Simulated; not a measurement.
# C2H4O2Si: one molecule under many settings, part 2 of 2

Gaussian basis; the settings change from run to run.

**9. CAM-B3LYP/def2-SVP**

Options: atoms shaken by 0.15 Å, density fitting with def2-universal-jkfit, D4 dispersion, high accuracy.

Contents of in.yaml:

```yaml
crystal:
  periodic: [false, false, false]
  atoms:
    - {symbol: C, position_ang: [0.730896, 1.261672, -1.125323]}
    - {symbol: C, position_ang: [0.196723, 0.290057, -0.471975]}
    - {symbol: O, position_ang: [-0.597587, 0.577413, 0.939394]}
    - {symbol: Si, position_ang: [-0.668464, -1.218668, 0.909907]}
    - {symbol: O, position_ang: [0.321871, -0.932391, -0.445297]}
    - {symbol: H, position_ang: [0.285551, 2.514313, -0.711757]}
    - {symbol: H, position_ang: [1.337140, 1.046824, -1.823253]}
    - {symbol: H, position_ang: [-1.803815, -1.830245, 0.709830]}
    - {symbol: H, position_ang: [0.270902, -1.520692, 1.996466]}
basis:
  gaussian: {orbitals: def2-SVP, fitting: {mean_field: def2-universal-jkfit}}
hamiltonian: {xc: {name: CAM-B3LYP}, dispersion: d4}
accuracy: high
output: {forces: true}
```

Started as:

```bash
$ dft run in.yaml --threads 2 --pin off --events-out ev --progress --plain --max-ram 4352MiB
```

The program printed:

```text
Functional definition: CAM-B3LYP
  name "CAM-B3LYP"
  cite "Yanai, Tew & Handy, Chem. Phys. Lett. 393, 51 (2004) doi:10.1016/j.cplett.2004.06.011"
  cite "Iikura, Tsuneda, Yanai & Hirao, J. Chem. Phys. 115, 3540 (2001) doi:10.1063/1.1383587"
  cite "Becke, Phys. Rev. A 38, 3098 (1988) doi:10.1103/PhysRevA.38.3098"
  cite "Lee, Yang & Parr, Phys. Rev. B 37, 785 (1988) doi:10.1103/PhysRevB.37.785"
  cite "Vosko, Wilk & Nusair, Can. J. Phys. 58, 1200 (1980) doi:10.1139/p80-159"
  parameter alpha = 0.19
  parameter beta = 0.46
  parameter omega = 0.33/bohr
  parameter ac = 0.81
  # Exact exchange under (alpha + beta erf(omega r))/r, Becke's under what is left of 1/r.
  exchange = (1 - alpha - beta)*b88_x + beta*b88_x_sr(omega) + alpha*exact_x + beta*exact_x_lr(omega)
  correlation = (1 - ac)*vwn5_c + ac*lyp_c
504 factors; integrals over basis functions are off by at most 3.8e-1 eV
504 factors; integrals over basis functions are off by at most 2.1e-7 eV
mean field evaluation 1: about -14091.0827 eV, gradient 5.8e1 eV
mean field evaluation 2: about -14087.5274 eV, gradient 7.4e1 eV
mean field evaluation 4: about -14097.9987 eV, gradient 3.0e0 eV
mean field evaluation 8: about -14098.0196 eV, gradient 7.3e-2 eV
mean field evaluation 16: about -14098.0196 eV, gradient 1.2e-5 eV
mean field -14098.01962683 eV, -518.0926653050 hartree, gradient 3.0e-8 eV, S^2 0.000000; 0 other end points of the search recorded, 0 dependent functions left out
the calculation of the forces begins
reference -14098.01964716 eV, -518.0926660522 hartree; 23, 23 occupied and 71, 71 virtual orbitals, 504 factors
Total energy: -14098.17746466 eV, -518.0984657383 hartree
Atom 0 at     0.730896     1.261672    -1.125323 Å, force    -5.876125     7.153483     5.736647 eV/Å
Atom 1 at     0.196723     0.290057    -0.471975 Å, force    -2.175461     5.688220     5.172361 eV/Å
Atom 2 at    -0.597587     0.577413     0.939394 Å, force     0.402834    -3.177000    -3.499231 eV/Å
Atom 3 at    -0.668464    -1.218668     0.909907 Å, force     4.964518     6.102738     1.841510 eV/Å
Atom 4 at     0.321871    -0.932391    -0.445297 Å, force     0.241771    -6.931102    -1.126748 eV/Å
Atom 5 at     0.285551     2.514313    -0.711757 Å, force     1.889528    -4.375419    -1.684451 eV/Å
Atom 6 at     1.337140     1.046824    -1.823253 Å, force     4.858602    -0.988445    -5.939951 eV/Å
Atom 7 at    -1.803815    -1.830245     0.709830 Å, force    -4.002951    -2.464046    -0.785341 eV/Å
Atom 8 at     0.270902    -1.520692     1.996466 Å, force    -0.302716    -1.008429     0.285205 eV/Å
Dipole moment:    -0.233945    -0.635415     0.083927 e Å
```

Wall time 3.7 s (2 threads of Arm Neoverse V1, shared host).

Largest force 10.891 eV/Å, dipole 3.28 D.

**10. wB97X/def2-TZVP**

Set apart from the defaults: coordinates scaled by 1.12, the search for lower states set to light.

Contents of in.yaml:

```yaml
crystal:
  periodic: [false, false, false]
  atoms:
    - {symbol: C, position_ang: [0.590542, 1.521466, -1.265140]}
    - {symbol: C, position_ang: [0.176138, 0.429027, -0.361678]}
    - {symbol: O, position_ang: [-0.655415, 0.530420, 0.938739]}
    - {symbol: Si, position_ang: [-0.492764, -1.333379, 1.095732]}
    - {symbol: O, position_ang: [0.472333, -1.083349, -0.495159]}
    - {symbol: H, position_ang: [0.272253, 2.659772, -1.013046]}
    - {symbol: H, position_ang: [1.244627, 1.268512, -2.249412]}
    - {symbol: H, position_ang: [-1.905185, -2.183537, 0.941723]}
    - {symbol: H, position_ang: [0.396591, -1.860901, 2.388864]}
basis:
  gaussian: {orbitals: def2-TZVP}
hamiltonian: {xc: {name: wB97X}}
scf: {lower_state_search: light}
output: {forces: true}
```

The command is unchanged.

The program printed:

```text
Functional definition: wB97X
  name "wB97X"
  cite "Chai & Head-Gordon, J. Chem. Phys. 128, 084106 (2008) doi:10.1063/1.2834918"
  cite "Becke, J. Chem. Phys. 107, 8554 (1997) doi:10.1063/1.475007"
  parameter omega = 0.3/bohr
  parameter cx = 0.157706
  parameter cx1 = 0.726479
  parameter cx2 = 1.04760
  parameter cx3 = -5.70635
  parameter cx4 = 13.2794
  parameter css1 = -4.33879
  parameter css2 = 18.2308
  parameter css3 = -31.7430
  parameter css4 = 17.2901
  parameter cos1 = 2.37031
  parameter cos2 = -11.3995
  parameter cos3 = 6.58405
  parameter cos4 = -3.78132
  # The coefficients of nought are those of the uniform gas.
  exchange = spin_sum(e_x_unif_sr(omega)*poly(b97_u_x, 1 - cx, cx1, cx2, cx3, cx4)) + cx*exact_x_sr(omega)
      + exact_x_lr(omega)
  correlation = spin_sum(e_c_pw_same_spin*poly(b97_u_same, 1, css1, css2, css3, css4))
      + integral(e_c_pw_opposite_spin*poly(b97_u_opposite, 1, cos1, cos2, cos3, cos4))
1090 factors; their error is unknown
268 factors; integrals over basis functions are off by at most 1.4e-5 eV
mean field evaluation 1: about -14102.7141 eV, gradient 5.8e1 eV
mean field evaluation 2: about -14100.4985 eV, gradient 7.2e1 eV
mean field evaluation 4: about -14108.9839 eV, gradient 2.3e0 eV
mean field evaluation 8: about -14109.0069 eV, gradient 1.1e-1 eV
mean field evaluation 16: about -14109.0241 eV, gradient 5.1e-4 eV
mean field -14109.02412819 eV, -518.4970732711 hartree, gradient 2.1e-5 eV, S^2 0.000000; 0 other end points of the search recorded, 0 dependent functions left out
the calculation of the forces begins
reference -14109.02409281 eV, -518.4970719709 hartree; 23, 23 occupied and 162, 162 virtual orbitals, 1090 factors
Total energy: -14109.02409281 eV, -518.4970719709 hartree
Atom 0 at     0.590542     1.521466    -1.265140 Å, force    -1.003566    -2.645209     2.187604 eV/Å
Atom 1 at     0.176138     0.429027    -0.361678 Å, force     0.402632     1.062538    -0.878614 eV/Å
Atom 2 at    -0.655415     0.530420     0.938739 Å, force     2.546678    -3.658810    -3.235695 eV/Å
Atom 3 at    -0.492764    -1.333379     1.095732 Å, force     0.825228     2.174512    -1.798140 eV/Å
Atom 4 at     0.472333    -1.083349    -0.495159 Å, force    -2.554315     3.640714     3.249981 eV/Å
Atom 5 at     0.272253     2.659772    -1.013046 Å, force     0.821518    -3.258589    -0.578941 eV/Å
Atom 6 at     1.244627     1.268512    -2.249412 Å, force    -1.845850     0.557708     2.812602 eV/Å
Atom 7 at    -1.905185    -2.183537     0.941723 Å, force     2.091656     1.300094     0.181776 eV/Å
Atom 8 at     0.396591    -1.860901     2.388864 Å, force    -1.283981     0.827042    -1.940575 eV/Å
Dipole moment:    -0.133355    -0.351236     0.290411 e Å
```

Run time: 11 s. Hardware: 2 threads of Arm Neoverse V1, shared host; peak memory 0.5 GiB.

Largest force 5.508 eV/Å, dipole 2.28 D.

**11. The runs in one table**

| level | charge | multiplicity | geometry | functions | energy (eV) | time |
| --- | --- | --- | --- | --- | --- | --- |
| SPW92/def2-TZVPD | -1 | 2 | relaxed | 233 | -14051.972 | 13 s |
| PBE0-DH/aug-cc-pVDZ | 0 | 1 | shaken | 155 | -14100.127 | 44 s |
| PBE0/aug-pcseg-2 | 1 | 2 | relaxed | 326 | -14095.243 | 65 s |
| CAM-B3LYP/STO-3G | 0 | 1 | shaken | 33 | -13929.541 | 2.7 s |
| BLYP/aug-cc-pVDZ | -1 | 2 | relaxed | 155 | -14109.594 | 23 s |
| LC-wPBE/6-31G | 1 | 2 | shaken | 57 | -14082.022 | 3.5 s |
| r2SCAN0/pcseg-2 | 0 | 1 | relaxed | 210 | -14109.240 | 6.5 s |
| CAM-B3LYP/def2-SVP | 0 | 1 | shaken | 94 | -14098.177 | 3.7 s |
| wB97X/def2-TZVP | 0 | 1 | scaled | 185 | -14109.024 | 11 s |

**12. Results**

The summary covers parts 1 to 2.

| quantity | value |
| --- | --- |
| runs | 9 |
| quickest | CAM-B3LYP/STO-3G, 2.7 s |
| slowest | PBE0/aug-pcseg-2, 65 s |

The runs differ in state or geometry as well as level, so their energies can't be set against each other. PBE0/aug-pcseg-2 took 24 times as long as CAM-B3LYP/STO-3G. The jobs differ in tasks and options as well as level.
